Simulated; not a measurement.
# GaP: O on a P site, part 2 of 3

Aim: put O on a P site into a supercell of GaP, relax it, and see where its spin, its levels and any extra charge sit.

DFT PBE, scalar-relativistic, plane waves, PAW. Earlier steps stand in the parts before.

## 4. The neutral defect

File input.yaml:

```yaml
crystal:
  lattice:
    - [-5.762578, 3.327026, 6.332933]
    - [5.762578, -3.327026, 6.332933]
    - [5.762578, 9.981078, -6.332932]
  atoms:
    - { symbol: Ga, position: [0.2670814991, 0.4345347935, 0.1668732824], spin: 0.2 }
    - { symbol: Ga, position: [0.7524142267, 0.9200560701, 0.1668598033] }
    - { symbol: Ga, position: [0.5840917066, 0.2479741485, 0.3331196925] }
    - { symbol: Ga, position: [0.0795055053, 0.7499962373, 0.3317519395] }
    - { symbol: Ga, position: [0.9146275301, 0.0820332271, 0.4981143283] }
    - { symbol: Ga, position: [0.4168493838, 0.5825991251, 0.5001896852] }
    - { symbol: Ga, position: [0.2501381053, 0.916171988, 0.6671821202] }
    - { symbol: Ga, position: [0.7498403799, 0.4159039539, 0.6665092275] }
    - { symbol: Ga, position: [0.5835015219, 0.7507488673, 0.8356035105] }
    - { symbol: Ga, position: [0.0835280906, 0.2492528204, 0.8334476268] }
    - { symbol: Ga, position: [0.9146971826, 0.585148139, 0.0019424808] }
    - { symbol: Ga, position: [0.4179299705, 0.0817171685, 0.0006276343] }
    - { symbol: Ga, position: [0.16857662, 0.0062901138, 0.1668483772] }
    - { symbol: Ga, position: [0.6447773396, 0.5079602887, 0.1668976089], spin: 0.2 }
    - { symbol: Ga, position: [0.4924843005, 0.8125391917, 0.3182286313], spin: 0.2 }
    - { symbol: Ga, position: [0.0005541862, 0.338414929, 0.3314825188] }
    - { symbol: Ga, position: [0.8336152512, 0.6662740502, 0.5003629398] }
    - { symbol: Ga, position: [0.3326370309, 0.1626895692, 0.4974246341] }
    - { symbol: Ga, position: [0.1684553057, 0.5002995472, 0.6697847345] }
    - { symbol: Ga, position: [0.6654709772, -0.0026973885, 0.6639662697] }
    - { symbol: Ga, position: [0.5001097183, 0.332739324, 0.8333361908] }
    - { symbol: Ga, position: [0.0021610833, 0.8321455242, 0.8363468597] }
    - { symbol: Ga, position: [0.8361257808, 0.1738657964, 0.0023241464] }
    - { symbol: Ga, position: [0.3411466194, 0.6611409616, 0.0155590326], spin: 0.2 }
    - { symbol: O, position: [0.4369650932, 0.6041083316, 0.1668642874], spin: 0.2 }
    - { symbol: P, position: [0.9381179525, 0.1067773377, 0.1669226657] }
    - { symbol: P, position: [0.766189992, 0.4394821709, 0.3309692517] }
    - { symbol: P, position: [0.2700468597, 0.9316430245, 0.3287401092] }
    - { symbol: P, position: [0.1029005778, 0.2709034441, 0.4990806741] }
    - { symbol: P, position: [0.6008907996, 0.7666225981, 0.4944318448] }
    - { symbol: P, position: [0.4366136391, 0.1027093412, 0.6660474375] }
    - { symbol: P, position: [0.93749558, 0.6036005525, 0.6677054496] }
    - { symbol: P, position: [0.770746414, 0.9387713255, 0.8346996669] }
    - { symbol: P, position: [0.2733176273, 0.4390468643, 0.839278181] }
    - { symbol: P, position: [0.1082751432, 0.769788813, 0.0049811079] }
    - { symbol: P, position: [0.602179759, 0.2753423734, 0.0027694743] }
    - { symbol: P, position: [0.3561873641, 0.1958490649, 0.1668765516] }
    - { symbol: P, position: [0.8446731596, 0.6857728665, 0.1668512783] }
    - { symbol: P, position: [0.6822792233, 0.0136510252, 0.3305065786] }
    - { symbol: P, position: [0.1912933726, 0.52382489, 0.3305654663] }
    - { symbol: P, position: [0.0205416204, 0.8537768902, 0.5001929553] }
    - { symbol: P, position: [0.5198040518, 0.3518501568, 0.4995112119] }
    - { symbol: P, position: [0.3543789933, 0.6866623151, 0.6675624502] }
    - { symbol: P, position: [0.8535884933, 0.1859452555, 0.6661737679] }
    - { symbol: P, position: [0.6872734319, 0.5203549793, 0.8335102804] }
    - { symbol: P, position: [0.1872025112, 0.0192077662, 0.8342155129] }
    - { symbol: P, position: [0.0276579255, 0.3601835006, 0.0031283976] }
    - { symbol: P, position: [0.5187130711, 0.8500364812, 0.0032171168] }
magnetization:
  spin_polarized: true
basis:
  ecutwfc: 420
  fft_grid_basis: typed
kpoints:
  mp_grid: { grid: [2, 2, 2] }
hamiltonian:
  xc: pbe
  pseudopotentials: { kind: paw }
scf:
  occupations: { method: gaussian, width: 0.05 }
output:
  forces: true
  stress: false
  eigenvalues: true
  bader: true
  write_density: true
  volumetric_format: npy
  populations: true
```

Run with:

```console
$ dft run input.yaml --threads 8 --pin off --max-ram 16384MiB --backend cpu --events-out ev --progress --plain --runs-dir out
```

Standard output, cut to the lines that bear on the results:

```text
Warning: RAYON_NUM_THREADS=8 ignored (pool sized by the plan → 8); use --threads N
[...]
Pseudopotentials: kind: paw
Pseudopotential: Ga, paw, valence charge 13, recommended cutoff 420 eV (normal), Ga.paw
Pseudopotential: O, paw, valence charge 6, recommended cutoff 420 eV (normal), O.paw
Pseudopotential: P, paw, valence charge 5, recommended cutoff 420 eV (normal), P.paw
Functional definition: PBE
[...]
Crystal: 48 atoms, lattice volume = 971.332 Å³
Basis set: ecut = 420 eV, 18977 PW (Γ), exchange–correlation on 128×128×180 points (8 copies of the dense FFT grid, shifted against one another)
[...]
WARN: the starting moments were not kept: the SCF closed with an absolute magnetisation of 1.5e-5 μB, where they sum to 1 μB in size (5 sites). That is at most 0.1 of that sum. Measured as dr2_m measures the in/out step, that magnetisation stands 5.2e-11 eV from none, at or under the [...]
    34      P     -0.8454     0.0011     0.0000
    35      P     -0.8446     0.0011     0.0000
    36      P     -0.8508     0.0012     0.0000
    37      P     -0.8479     0.0012     0.0000
    38      P     -0.8489     0.0012     0.0000
    39      P     -0.8519     0.0012     0.0000
    40      P     -0.8493     0.0014     0.0000
    41      P     -0.8495     0.0014     0.0000
    42      P     -0.8485     0.0014     0.0000
    43      P     -0.8485     0.0014     0.0000
    44      P     -0.8493     0.0014     0.0000
    45      P     -0.8495     0.0014     0.0000
    46      P     -0.8519     0.0012     0.0000
    47      P     -0.8490     0.0012     0.0000
  estimated error of the sums over rays = 4.8e-4 e
```

It took 3.2 min on 8 threads of Arm Neoverse V1, shared host; peak memory 9.8 GiB.

Density of the defect cell less that of the perfect one in a lattice plane of the grid's cell (edges 9.19 and 9.19 Å, at 0.167 of the third edge), which holds Ga and O and P.

Ten even steps from '0' (-18.80 e/Å³) to '9' (19.11 e/Å³):
```
444444444444444444554444
444444444444444444454444
444444444444444444444444
444444444444444444444444
444444444444444444444444
444444444444444444444444
444444444555544444444444
444444444566544554444444
444444444555445654444444
444445555444445902444444
444444795444445534444444
444442055444444444444444
444444444444444444444444
444444444444444444444444
444444444444444444444444
444444444444444444444444
444444444444444444444444
444454444444444444444444
444555444444444444444444
444445444444444444444444
```
Columns run along the first of these edges and rows up along the second, over one cell in 24 and 20 even steps from the bottom left corner. Atoms in the plane (fractional): Ga at (0.27, 0.43), Ga at (0.75, 0.92), Ga at (0.17, 0.01), Ga at (0.64, 0.51), O at (0.44, 0.60), P at (0.94, 0.11), P at (0.36, 0.20), P at (0.84, 0.69).

## 5. Energy-resolved densities of the defect cell

Edit input.yaml of step 4 so:

```diff
@@ -6,3 +6,3 @@
   atoms:
-    - { symbol: Ga, position: [0.2670814991, 0.4345347935, 0.1668732824], spin: 0.2 }
+    - { symbol: Ga, position: [0.2670814991, 0.4345347935, 0.1668732824] }
     - { symbol: Ga, position: [0.7524142267, 0.9200560701, 0.1668598033] }
@@ -19,4 +19,4 @@
     - { symbol: Ga, position: [0.16857662, 0.0062901138, 0.1668483772] }
-    - { symbol: Ga, position: [0.6447773396, 0.5079602887, 0.1668976089], spin: 0.2 }
-    - { symbol: Ga, position: [0.4924843005, 0.8125391917, 0.3182286313], spin: 0.2 }
+    - { symbol: Ga, position: [0.6447773396, 0.5079602887, 0.1668976089] }
+    - { symbol: Ga, position: [0.4924843005, 0.8125391917, 0.3182286313] }
     - { symbol: Ga, position: [0.0005541862, 0.338414929, 0.3314825188] }
@@ -29,4 +29,4 @@
     - { symbol: Ga, position: [0.8361257808, 0.1738657964, 0.0023241464] }
-    - { symbol: Ga, position: [0.3411466194, 0.6611409616, 0.0155590326], spin: 0.2 }
-    - { symbol: O, position: [0.4369650932, 0.6041083316, 0.1668642874], spin: 0.2 }
+    - { symbol: Ga, position: [0.3411466194, 0.6611409616, 0.0155590326] }
+    - { symbol: O, position: [0.4369650932, 0.6041083316, 0.1668642874] }
     - { symbol: P, position: [0.9381179525, 0.1067773377, 0.1669226657] }
@@ -66,2 +66,3 @@
   occupations: { method: gaussian, width: 0.05 }
+  n_extra_bands: 18
 output:
@@ -70,5 +71,21 @@
   eigenvalues: true
-  bader: true
-  write_density: true
+  bader: false
+  write_density: false
   volumetric_format: npy
   populations: true
+  band_densities:
+    - { e_range: [-0.25, 0.25] }
+    - { e_range: [-1.2, 0.0] }
+    - { e_range: [0.0, 1.2] }
+    - { e_range: [-0.46, 0.19] }
+  dos:
+    e_range: [-30, 8]
+    de: 0.02
+    method: { smearing: { sigma: 0.03, scheme: gaussian } }
+    projected: { site_lists: { Ga: [Ga], O: [O], P: [P] } }
+checkpoint:
+  read: start.run
+  write: ck
+  compress: false
+  write_wavefunctions: false
+  write_every: 100000
```

Run with:

```console
$ dft run input.yaml --threads 8 --pin off --max-ram 16384MiB --backend cpu --events-out ev --progress --plain --runs-dir out
```

Standard output, cut to the lines that bear on the results:

```text
Warning: checkpoint.read: spin seed differs: saved 75ef36f74e85…, current 083a080d8c0e…; the loaded state replaces the seed-built initial guess (but the starting_ns of a DFT+U solve that opens without the state's occupation matrices), so the run may converge into the producing seed's [...]
Warning: RAYON_NUM_THREADS=8 ignored (pool sized by the plan → 8); use --threads N
scf.n_extra_bands = 18 over 217 filled bands (N_el = 433.0): the run solves 235 bands
[...]
[... 2 set-up lines as earlier in the session ...]
[...]
    43      P      5.0063     0.0000
    44      P      5.0066     0.0000
    45      P      5.0077     0.0000
    46      P      5.0096     0.0000
    47      P      5.0108     0.0000
  spilling = 0.002902 (of n_electrons = 433.000000)
--- Band densities, each state counted as filled ---
  window                                       electrons  max residual (eV)  cut levels
  e_range: [-0.25, 0.25]             0.875000 + 0.875000             1.8e-6           0
  e_range: [-1.2, 0]                 1.000000 + 1.000000             1.8e-6           0
  e_range: [0, 1.2]                  5.000000 + 5.000000             1.8e-6           0
  e_range: [-0.46, 0.19]             1.000000 + 1.000000             1.8e-6           0
```

Wall time 3.7 min (8 threads of Arm Neoverse V1, shared host); peak memory 11 GiB.

A state near the Fermi level.

- The state is partly localised: about 35 % lies on the atoms within 3.2 Å of the site, which are 10 % of all atoms; the largest shares are on the O atom at the site (10 %) and four Ga atoms 2.1 Å from the site (25 % together).
- Its character is Ga 4p (45 %), P 3p (25 %) and Ga 4s (20 %).
- The window holds 2 spin-orbitals, partly filled.
- The perfect supercell's gap is 1.4 eV at this level.

[end of part 2 of 3]
